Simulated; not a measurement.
# CdTe: single points about a listed cell

A set of self-consistent runs on CdTe under further strains and shifts, other functionals, to map its energy surface near the listed cell.

Computed with an electronic-structure code (DFT PBEsol, scalar-relativistic, plane waves, PAW, unless a step's input says otherwise).

**1. Starting point**

The structure is hexagonal, space group P6_3mc (No. 186). The conventional cell has a = 4.633 Å, b = 4.633 Å, c = 7.602 Å, α = 90.00°, β = 90.00°, γ = 120.00°. Cd (site symmetry 3m) is surrounded by 4 Te at 2.84 to 2.85 Å. Te (site symmetry 3m) is surrounded by 4 Cd at 2.84 to 2.85 Å.

As a file:

```xyz
4
Lattice="4.6333 0.0000 0.0000 -2.3166 4.0125 0.0000 0.0000 0.0000 7.6024" Properties=species:S:1:pos:R:3 pbc="T T T"
Cd    0.0000    2.6750    0.0028
Cd    2.3166    1.3375    3.8040
Te    0.0000    2.6750    2.8481
Te    2.3166    1.3375    6.6494
```

The structure comes from the Materials Project (structure only).

**2. Functional and cell changed: r2SCAN**

Against the listed cell: strain xx, yy, zz, yz, xz, xy = +0.0, +0.0, +0.0, +0.0, +0.0, +0.0 %.

input.yaml

```yaml
crystal:
  lattice:
    - [4.6325721641, 0.0, 0.0]
    - [-2.3162860821, 4.0119251789, 0.0]
    - [0.0, 0.0, 7.6012918152]
  atoms:
    - { symbol: Cd, position: [0.33333333, 0.66666667, 0.00036456] }
    - { symbol: Cd, position: [0.66666667, 0.33333333, 0.50036456] }
    - { symbol: Te, position: [0.33333333, 0.66666667, 0.37463544] }
    - { symbol: Te, position: [0.66666667, 0.33333333, 0.87463544] }
basis:
  ecutwfc: 500
kpoints:
  mp_grid: { grid: [9, 9, 6] }
hamiltonian:
  xc: r2scan
scf:
  occupations: { method: gaussian, width: 0.05 }
output:
  forces: true
  stress: true
  eigenvalues: true
  populations: true
```

The run is started by

```console
dft run input.yaml --threads 1 --pin off --max-ram 1331MiB --backend cpu --events-out ev --progress --plain --runs-dir out
```

Log:

```text
Warning: RAYON_NUM_THREADS=1 ignored (pool sized by the plan → 1); use --threads N
Engine: dft, aarch64-unknown-linux-gnu
Pseudopotentials: kind: paw
Pseudopotential: Cd, paw, valence charge 20, recommended cutoff 500 eV (meta_gga), Cd.paw
Pseudopotential: Te, paw, valence charge 16, recommended cutoff 500 eV (meta_gga), Te.paw
Functional definition: r2SCAN
  parameter k0 = 0.174
  parameter k1 = 0.065
  parameter a1 = 4.9479
  exchange = r2scan_x(k0 = k0, k1 = k1, a1 = a1)
  correlation = r2scan_c
Crystal: 4 atoms, lattice volume = 141.274 Å³
Basis set: ecut = 500 eV, 3633 PW (Γ), exchange–correlation on 144×144×240 points (64 copies of the dense FFT grid, shifted against one another)
Bands: 44, of which v1, the nominal top of the filled ones, is band 36 counted from 1 (35 counted from 0)
Symmetry: 12 space group operations
Space group: P63mc (ITA 186), of the structure as read, at distance tolerance 5.2e-5 Å
k-points: 48 of 486 (time reversal used)
Non-local potential: Cd, projectors of the file, l = 0: 3, l = 1: 2, l = 2: 2, l = 3: 1
Non-local potential: Te, projectors of the file, l = 0: 2, l = 1: 2, l = 2: 2, l = 3: 2
PAW form: soft (Blöchl's): semilocal exchange-correlation on the pseudo side does not see the compensation charge
PAW frozen core: Cd, regenerated for the run's functional (the file was generated under x = pbe(κ = 0.804, μ = 0.2195149727645171), c = pbe(β = 0.06672455060314922))
PAW frozen core: Te, regenerated for the run's functional (the file was generated under x = pbe(κ = 0.804, μ = 0.2195149727645171), c = pbe(β = 0.06672455060314922))
PAW one-centre angular grid: Cd, 590 points (default); XC on 160 Gauss nodes
PAW one-centre angular grid: Te, 590 points (default); XC on 160 Gauss nodes
Initial density: superposition of atomic densities (neutral atoms: chi_scale 0, normalization atom), corrected by the library's trained network
Initial wavefunctions: pseudopotential atomic-orbital guess
Functional: x = r2scan, c = r2scan; τ floored in thin density (d = 2e-4 eV/Å³)
SCF iter   1: F=—  HF=-30528.256960 eV  |F-HF|=—  |Δ(HF+E_count)|=         —  Δρ=4.44e-3  dr2=1.70e-2  dr2_τ=2.14e-2  ethr=1.77e-3  ⟨swp⟩=7.4  Hψ=8579  notcnv=0  defer=19
preconditioner: auto → Resta (q_TF=auto, 2.438 Å⁻¹)  ε∞=3.5  [insulator: Δε(μ)=1.159 eV  Ē_g=11.915 eV  σ=0.050 eV  W_gap=1.00  n_scr=34 (ndim 8)  ℏωp=18.7 eV  f_vac=0.199  D(μ)=0.00/eV (n_scr^D=0)  ε∞_Penn≈3.5]
SCF iter   2: F=—  HF=-30528.268201 eV  |F-HF|=—  |Δ(HF+E_count)|=   1.12e-2  Δρ=2.40e-3  dr2=3.97e-3  dr2_τ=7.48e-4  ethr=2.36e-5  ⟨swp⟩=2.0  Hψ=3616  notcnv=0  defer=127
SCF iter   3: F=—  HF=-30528.270293 eV  |F-HF|=—  |Δ(HF+E_count)|=   2.09e-3  Δρ=6.05e-4  dr2=5.17e-4  dr2_τ=1.35e-5  ethr=5.51e-6  ⟨swp⟩=2.4  Hψ=3333  notcnv=0  defer=127
SCF iter   4: F=—  HF=-30528.270521 eV  |F-HF|=—  |Δ(HF+E_count)|=   2.28e-4  Δρ=1.32e-4  dr2=4.51e-5  dr2_τ=1.83e-6  ethr=7.18e-7  ⟨swp⟩=2.0  Hψ=2867  notcnv=0  defer=127
SCF iter   5: F=—  HF=-30528.270487 eV  |F-HF|=—  |Δ(HF+E_count)|=   3.43e-5  Δρ=5.55e-5  dr2=5.42e-6  dr2_τ=1.71e-7  ethr=6.26e-8  ⟨swp⟩=2.0  Hψ=3329  notcnv=0  defer=127
SCF iter   6: F=—  HF=-30528.270491 eV  |F-HF|=—  |Δ(HF+E_count)|=   4.07e-6  Δρ=1.12e-5  dr2=2.89e-7  dr2_τ=4.69e-9  ethr=7.53e-9  ⟨swp⟩=2.0  Hψ=2849  notcnv=0  defer=127
SCF iter   7: F=-30528.270491 eV  HF=-30528.270491 eV  |F-HF|=5.51e-9  |Δ(HF+E_count)|=   2.87e-7  Δρ=2.98e-6  dr2=1.62e-8  dr2_τ=3.07e-10  ethr=1.39e-10  ⟨swp⟩=10.5  Hψ=9426  notcnv=0
SCF 1 converged in 7 iterations: F = -30528.270491 eV  dr2 = 1.62e-8
SCF converged after 7 iterations
Free energy (F): -30528.270491 eV
Harris-Foulkes:  -30528.270491 eV  (|F-HF|=5.51e-9)
Internal energy: -30528.270491 eV  (E = F + TS)
E sigma→0 (E₀):  -30528.270491 eV
Fermi energy:    7.313797 eV
--- Per-component energies (eV) ---
  E_band       = -1684.878942
  E_kinetic    = 1370.469212
  E_local      = -11026.404798  (includes V_loc(G=0)·N_el)
  E_nonlocal   = -551.306517
  E_hartree    = 5547.745418
  E_xc         = -566.391092
  E_vxc        = -714.470959  (∫ρ·V_xc dr)
  E_paw        = -17586.079929  (= ΣΔE_a)
  E_vpaw       = -1907.089585  (= ΣTr[D̂ρ^β])
  E_aug_tail   = -0.000064  (compensation charges beyond the density's cutoff)
  E_vtau       = 48.434211  (kinetic-family band-sum trace: ∫τ·v_τ [+ j·A + Jᵃ·Aᵃ] dr)
  E_ewald      = -7715.742891
  E_core_change = -0.559830  (= ΣΔE_core)
  E_smearing   = -0.000000  (= −TS)
  E_closure    = -0.000000  (closes the sum)
  Σ components = -30528.270491   (vs F -30528.270491, Δ=0.00e0)
--- Forces (eV/Å), atoms counted from 1 ---
  atom   1  Cd    -0.00000000    -0.00000000    -0.00156203
  atom   2  Cd     0.00000000     0.00000000    -0.00156203
  atom   3  Te     0.00000000    -0.00000000     0.00155672
  atom   4  Te     0.00000000     0.00000000     0.00155672
  max |Σ_I F_I| component: 1.06e-5 eV/Å
--- Stress (GPa, compression-positive) ---
       -0.038716       0.000000       0.000000
        0.000000      -0.038716       0.000000
        0.000000       0.000000      -0.052297
  P = ⅓ Tr σ = -0.0432 GPa (-0.432 kbar)
--- Band table (eV; the first three rows and the last of 48) ---
  k-point 0: bands = ["-98.1682", "-98.1682", "-58.3206", "-58.3206", "-58.3206", "-58.3206", "-58.3205", "-58.3205", "-29.9913", "-29.9912", "-29.9892", "-29.9892", "-29.9891", "-29.9891", "-29.9798", "-29.9798", "-29.9795", "-29.9795", "-4.6164", "-4.2441", "-1.7788", "-1.7731", "-1.7731", "-1.7273", "-1.7273", "-1.5450", "-1.5450", "-1.5163", "-1.5163", "-1.1804", "2.4170", "5.9564", "5.9564", "6.6399", "6.7099", "6.7099", "7.9162", "8.7485", "11.7075", "11.7075", "11.9293", "12.8881", "12.8881", "14.3816"]
  k-point 1: bands = ["-98.1682", "-98.1682", "-58.3206", "-58.3206", "-58.3206", "-58.3206", "-58.3205", "-58.3205", "-29.9912", "-29.9912", "-29.9892", "-29.9892", "-29.9891", "-29.9891", "-29.9798", "-29.9798", "-29.9795", "-29.9795", "-4.5904", "-4.2673", "-1.7706", "-1.7706", "-1.7597", "-1.7309", "-1.7309", "-1.5426", "-1.5426", "-1.5177", "-1.5177", "-1.2559", "2.6401", "6.0014", "6.0014", "6.0199", "6.6528", "6.6528", "8.4540", "8.8057", "11.7556", "11.7556", "11.7640", "12.7563", "12.7563", "14.2009"]
  k-point 2: bands = ["-98.1682", "-98.1682", "-58.3206", "-58.3206", "-58.3206", "-58.3206", "-58.3205", "-58.3205", "-29.9912", "-29.9912", "-29.9892", "-29.9892", "-29.9891", "-29.9891", "-29.9797", "-29.9797", "-29.9795", "-29.9795", "-4.5199", "-4.3325", "-1.7633", "-1.7633", "-1.7404", "-1.7404", "-1.6977", "-1.5365", "-1.5365", "-1.5221", "-1.5221", "-1.4218", "3.2359", "5.0349", "6.1279", "6.1279", "6.5026", "6.5026", "8.9609", "9.0438", "11.7341", "11.9032", "11.9032", "12.4599", "12.4599", "13.2970"]
  k-point 47: bands = ["-98.1682", "-98.1682", "-58.3207", "-58.3207", "-58.3206", "-58.3206", "-58.3205", "-58.3205", "-29.9909", "-29.9909", "-29.9892", "-29.9892", "-29.9891", "-29.9891", "-29.9795", "-29.9795", "-29.9795", "-29.9795", "-4.1543", "-4.1543", "-1.6793", "-1.6793", "-1.6748", "-1.6748", "-1.5456", "-1.5456", "-1.5419", "-1.5419", "-1.0316", "-1.0316", "2.5828", "2.5828", "4.3299", "4.3299", "5.5908", "5.5908", "9.9846", "9.9846", "12.0471", "12.0471", "12.7201", "12.7201", "14.6301", "14.6301"]
--- Löwdin populations: 4 sites ---
  site symbol       q [e]
     0     Cd     18.8241
     1     Cd     18.8241
     2     Te     16.9755
     3     Te     16.9755
  spilling = 0.005567 (of n_electrons = 72.000000)
```

Run time: 1.7 min. Hardware: 1 thread of an Arm CPU, shared host; peak memory 0.81 GiB.

Site by site:

```csv
atom,Löwdin electrons
Cd1,18.82
Cd2,18.82
Te3,16.98
Te4,16.98
```

The Löwdin counts miss 0.40 of the 72 electrons, which the atomic orbitals do not span, so they are no charges.

**3. A distortion of lower symmetry**

The change: strain xx, yy, zz, yz, xz, xy = +4.6, -1.5, +10.3, +0.0, -4.4, +0.0 %; atoms moved by 0.10 Å root mean square, at most 0.10 Å.

input.yaml

```yaml
crystal:
  lattice:
    - [4.8469071027, 0.0, -0.2042807488]
    - [-2.4234535513, 3.9513761456, 0.1021403744]
    - [-0.3351912348, 0.0, 8.3886757161]
  atoms:
    - { symbol: Cd, position: [0.3522850336, 0.6668903934, -0.0053003751] }
    - { symbol: Cd, position: [0.6853946502, 0.3331096066, 0.4946996249] }
    - { symbol: Te, position: [0.3104546774, 0.6585890486, 0.3803003751] }
    - { symbol: Te, position: [0.6518656388, 0.3414109514, 0.8803003751] }
basis:
  ecutwfc: 420
kpoints:
  mp_grid: { grid: [9, 9, 6] }
hamiltonian:
  xc: pbesol
scf:
  occupations: { method: gaussian, width: 0.05 }
output:
  forces: true
  stress: true
  eigenvalues: true
  write_density: true
  write_potential: true
  elf: true
  volumetric_format: npy
```

The run is started by

```console
dft run input.yaml --threads 1 --pin off --max-ram 1331MiB --backend cpu --events-out ev --progress --plain --runs-dir out
```

Log:

```text
Warning: RAYON_NUM_THREADS=1 ignored (pool sized by the plan → 1); use --threads N
Engine: dft, aarch64-unknown-linux-gnu
Pseudopotentials: kind: paw
Pseudopotential: Cd, paw, valence charge 20, recommended cutoff 420 eV (normal), Cd.paw
Pseudopotential: Te, paw, valence charge 16, recommended cutoff 420 eV (normal), Te.paw
Functional definition: PBEsol
  exchange = pbesol_x
  correlation = pbesol_c
Crystal: 4 atoms, lattice volume = 160.389 Å³
Basis set: ecut = 420 eV, 3125 PW (Γ), exchange–correlation on 72×64×120 points (8 copies of the dense FFT grid, shifted against one another)
Bands: 44, of which v1, the nominal top of the filled ones, is band 36 counted from 1 (35 counted from 0)
Symmetry: 2 space group operations
Space group: Cc (ITA 9), of the structure as read, at distance tolerance 5.4e-5 Å
k-points: 140 of 486 (time reversal used)
Non-local potential: Cd, projectors of the file, l = 0: 3, l = 1: 2, l = 2: 2, l = 3: 1
Non-local potential: Te, projectors of the file, l = 0: 2, l = 1: 2, l = 2: 2, l = 3: 2
PAW form: soft (Blöchl's): semilocal exchange-correlation on the pseudo side does not see the compensation charge
PAW frozen core: Cd, regenerated for the run's functional, and the local potential with it (the file was generated under x = pbe(κ = 0.804, μ = 0.2195149727645171), c = pbe(β = 0.06672455060314922))
PAW frozen core: Te, regenerated for the run's functional, and the local potential with it (the file was generated under x = pbe(κ = 0.804, μ = 0.2195149727645171), c = pbe(β = 0.06672455060314922))
PAW one-centre angular grid: Cd, 590 points (default); XC on 64 Gauss nodes
PAW one-centre angular grid: Te, 590 points (default); XC on 64 Gauss nodes
Initial density: superposition of atomic densities (neutral atoms: chi_scale 0, normalization atom), corrected by the library's trained network
Initial wavefunctions: pseudopotential atomic-orbital guess
Functional: x = pbesol(κ = 0.804, μ = 0.12345679012345678), c = pbesol(β = 0.046)
SCF iter   1: F=—  HF=-30172.076353 eV  |F-HF|=—  |Δ(HF+E_count)|=         —  Δρ=3.38e-3  dr2=2.32e-2  ethr=1.77e-3  ⟨swp⟩=7.3  Hψ=24794  notcnv=0  defer=76
preconditioner: auto → Resta (q_TF=auto, 2.387 Å⁻¹)  ε∞=3.7  [insulator: Δε(μ)=0.336 eV  Ē_g=10.705 eV  σ=0.050 eV  W_gap=1.00  n_scr=36 (ndim 8)  ℏωp=17.6 eV  f_vac=0.232  D(μ)=0.00/eV (n_scr^D=0)  ε∞_Penn≈3.7]
SCF iter   2: F=—  HF=-30172.070318 eV  |F-HF|=—  |Δ(HF+E_count)|=   6.03e-3  Δρ=1.35e-3  dr2=5.10e-3  ethr=3.22e-5  ⟨swp⟩=2.0  Hψ=10187  notcnv=0  defer=329
SCF iter   3: F=—  HF=-30172.069711 eV  |F-HF|=—  |Δ(HF+E_count)|=   6.08e-4  Δρ=3.41e-4  dr2=2.95e-4  ethr=7.09e-6  ⟨swp⟩=2.0  Hψ=8249  notcnv=0  defer=329
SCF iter   4: F=—  HF=-30172.069859 eV  |F-HF|=—  |Δ(HF+E_count)|=   1.48e-4  Δρ=1.63e-4  dr2=7.02e-5  ethr=4.10e-7  ⟨swp⟩=2.0  Hψ=9638  notcnv=0  defer=329
SCF iter   5: F=—  HF=-30172.069878 eV  |F-HF|=—  |Δ(HF+E_count)|=   1.91e-5  Δρ=5.34e-5  dr2=9.19e-6  ethr=9.75e-8  ⟨swp⟩=2.0  Hψ=8250  notcnv=0  defer=329
SCF iter   6: F=—  HF=-30172.069895 eV  |F-HF|=—  |Δ(HF+E_count)|=   1.70e-5  Δρ=1.75e-5  dr2=6.96e-7  ethr=1.28e-8  ⟨swp⟩=2.0  Hψ=8250  notcnv=0  defer=329
SCF iter   7: F=-30172.069896 eV  HF=-30172.069896 eV  |F-HF|=7.76e-8  |Δ(HF+E_count)|=   1.43e-6  Δρ=5.17e-6  dr2=5.62e-8  ethr=1.39e-10  ⟨swp⟩=15.7  Hψ=46647  notcnv=0
SCF 1 converged in 7 iterations: F = -30172.069896 eV  dr2 = 5.62e-8
SCF converged after 7 iterations
Free energy (F): -30172.069896 eV
Harris-Foulkes:  -30172.069896 eV  (|F-HF|=7.76e-8)
Internal energy: -30172.069896 eV  (E = F + TS)
E sigma→0 (E₀):  -30172.069896 eV
Fermi energy:    5.526456 eV
--- Per-component energies (eV) ---
  E_band       = -1714.517208
  E_kinetic    = 1366.756147
  E_local      = -11612.536392  (includes V_loc(G=0)·N_el)
  E_nonlocal   = -542.191722
  E_hartree    = 5780.665113
  E_xc         = -593.792238
  E_vxc        = -645.259207  (∫ρ·V_xc dr)
  E_paw        = -17198.620641  (= ΣΔE_a)
  E_vpaw       = -1842.635406  (= ΣTr[D̂ρ^β])
  E_aug_tail   = -0.000335  (compensation charges beyond the density's cutoff)
  E_ewald      = -7373.783378
  E_core_change = 1.433550  (= ΣΔE_core)
  E_smearing   = -0.000000  (= −TS)
  E_closure    = -0.000000  (closes the sum)
  Σ components = -30172.069896   (vs F -30172.069896, Δ=0.00e0)
--- Forces (eV/Å), atoms counted from 1 ---
  atom   1  Cd    -0.41802461    -0.03992096     0.14087863
  atom   2  Cd    -0.41802461     0.03992096     0.14087863
  atom   3  Te     0.41803781    -0.04481418    -0.14089782
  atom   4  Te     0.41803781     0.04481418    -0.14089782
  max |Σ_I F_I| component: 3.84e-5 eV/Å
--- Stress (GPa, compression-positive) ---
       -3.940410       0.000000       0.407825
        0.000000      -1.851432      -0.000000
        0.407826      -0.000000      -5.211650
  P = ⅓ Tr σ = -3.6678 GPa (-36.678 kbar)
--- Band table (eV; the first three rows and the last of 140) ---
  k-point 0: bands = ["-96.5191", "-96.5191", "-57.6265", "-57.6265", "-57.6070", "-57.6070", "-57.6017", "-57.6017", "-30.4773", "-30.4773", "-30.4707", "-30.4707", "-30.4501", "-30.4501", "-30.4331", "-30.4331", "-30.4314", "-30.4313", "-5.2528", "-5.0436", "-2.6930", "-2.6839", "-2.6437", "-2.6421", "-2.5785", "-2.4899", "-2.4896", "-2.4752", "-2.4707", "-2.3065", "1.8628", "4.7575", "4.8112", "4.9146", "5.2289", "5.3485", "5.7041", "6.8706", "9.5245", "9.9407", "10.2741", "10.6119", "11.0161", "11.5614"]
  k-point 1: bands = ["-96.5191", "-96.5191", "-57.6265", "-57.6265", "-57.6070", "-57.6070", "-57.6017", "-57.6017", "-30.4773", "-30.4773", "-30.4707", "-30.4707", "-30.4501", "-30.4501", "-30.4331", "-30.4331", "-30.4314", "-30.4313", "-5.2388", "-5.0575", "-2.6925", "-2.6849", "-2.6439", "-2.6425", "-2.5665", "-2.4892", "-2.4891", "-2.4760", "-2.4708", "-2.3314", "1.9942", "4.3357", "4.7796", "4.9332", "5.1941", "5.3242", "6.1396", "6.8930", "9.4485", "10.0004", "10.2646", "10.5733", "10.9681", "11.2891"]
  k-point 2: bands = ["-96.5191", "-96.5191", "-57.6265", "-57.6265", "-57.6070", "-57.6070", "-57.6017", "-57.6017", "-30.4773", "-30.4773", "-30.4707", "-30.4707", "-30.4501", "-30.4501", "-30.4331", "-30.4331", "-30.4314", "-30.4313", "-5.2006", "-5.0958", "-2.6912", "-2.6870", "-2.6443", "-2.6434", "-2.5324", "-2.4889", "-2.4870", "-2.4783", "-2.4694", "-2.3914", "2.3657", "3.6076", "4.8394", "4.9518", "5.1604", "5.2609", "6.6652", "6.9376", "9.4444", "10.1212", "10.1404", "10.4864", "10.8032", "10.8494"]
  k-point 139: bands = ["-96.5191", "-96.5191", "-57.6265", "-57.6265", "-57.6070", "-57.6070", "-57.6017", "-57.6017", "-30.4773", "-30.4773", "-30.4706", "-30.4706", "-30.4501", "-30.4501", "-30.4330", "-30.4330", "-30.4314", "-30.4313", "-5.0000", "-4.9164", "-2.6346", "-2.6156", "-2.5588", "-2.5457", "-2.5035", "-2.5015", "-2.4824", "-2.4770", "-2.3241", "-2.1430", "1.8337", "2.0522", "3.3908", "3.6014", "4.0867", "4.6809", "7.9252", "8.5051", "9.7007", "10.0745", "10.5231", "10.7807", "11.6339", "11.8209"]
```

Run time: 3 min. Hardware: 1 thread of an Arm CPU, shared host; peak memory 0.88 GiB.

Axes a, b and c in the maps are those of this run's conventional cell (a, b, c = 4.851, 7.903, 8.395 Å).

Density in a lattice plane of the grid's cell (edges 4.85 and 8.40 Å, at 0.167 of the third edge), which holds Cd and Te.

Ten even steps from '0' (0.01 e/Å³) to '9' (24.46 e/Å³):
```
00000000000000
00000000000000
00000000000000
00000000000000
00000000000000
00000000000000
00000000000000
00000000000000
00000145200000
00000279400000
00000134100000
00000000000000
00000000000000
00000000000000
00000000000000
00000001000000
00000025410000
00000025410000
00000001100000
00000000000000
```
Columns run along the first of these edges and rows up along the second, over one cell in 14 and 20 even steps from the bottom left corner. Atoms in the plane (fractional): Cd at (0.48, 0.51), Te at (0.52, 0.12).

ELF in the same plane.

Values, 12 rows by 6 columns:
```
0.15 0.13 0.35 0.46 0.32 0.14
0.13 0.07 0.02 0.02 0.02 0.06
0.54 0.40 0.08 0.03 0.04 0.26
0.64 0.58 0.19 0.17 0.14 0.51
0.64 0.54 0.23 0.48 0.19 0.53
0.56 0.29 0.43 0.89 0.30 0.34
0.17 0.15 0.26 0.40 0.16 0.12
0.01 0.05 0.15 0.22 0.28 0.07
0.02 0.13 0.66 0.65 0.70 0.43
0.09 0.35 0.54 0.05 0.45 0.59
0.15 0.38 0.52 0.03 0.44 0.49
0.18 0.25 0.69 0.51 0.65 0.25
```
Columns run along the first of these edges and rows up along the second, over one cell in 6 and 12 even steps from the bottom left corner. Atoms in the plane (fractional): Cd at (0.48, 0.51), Te at (0.52, 0.12).

Both are smooth fields of the valence electrons: close to the nuclei they are not physical.

Maxima of ELF outside the ion cores: 0.75 on the Te–Cd line, 1.4 Å from Te; 0.74 beside Te, off the lines to its neighbours, 1.4 Å from Te.

(Continued in part 2 of 2.)
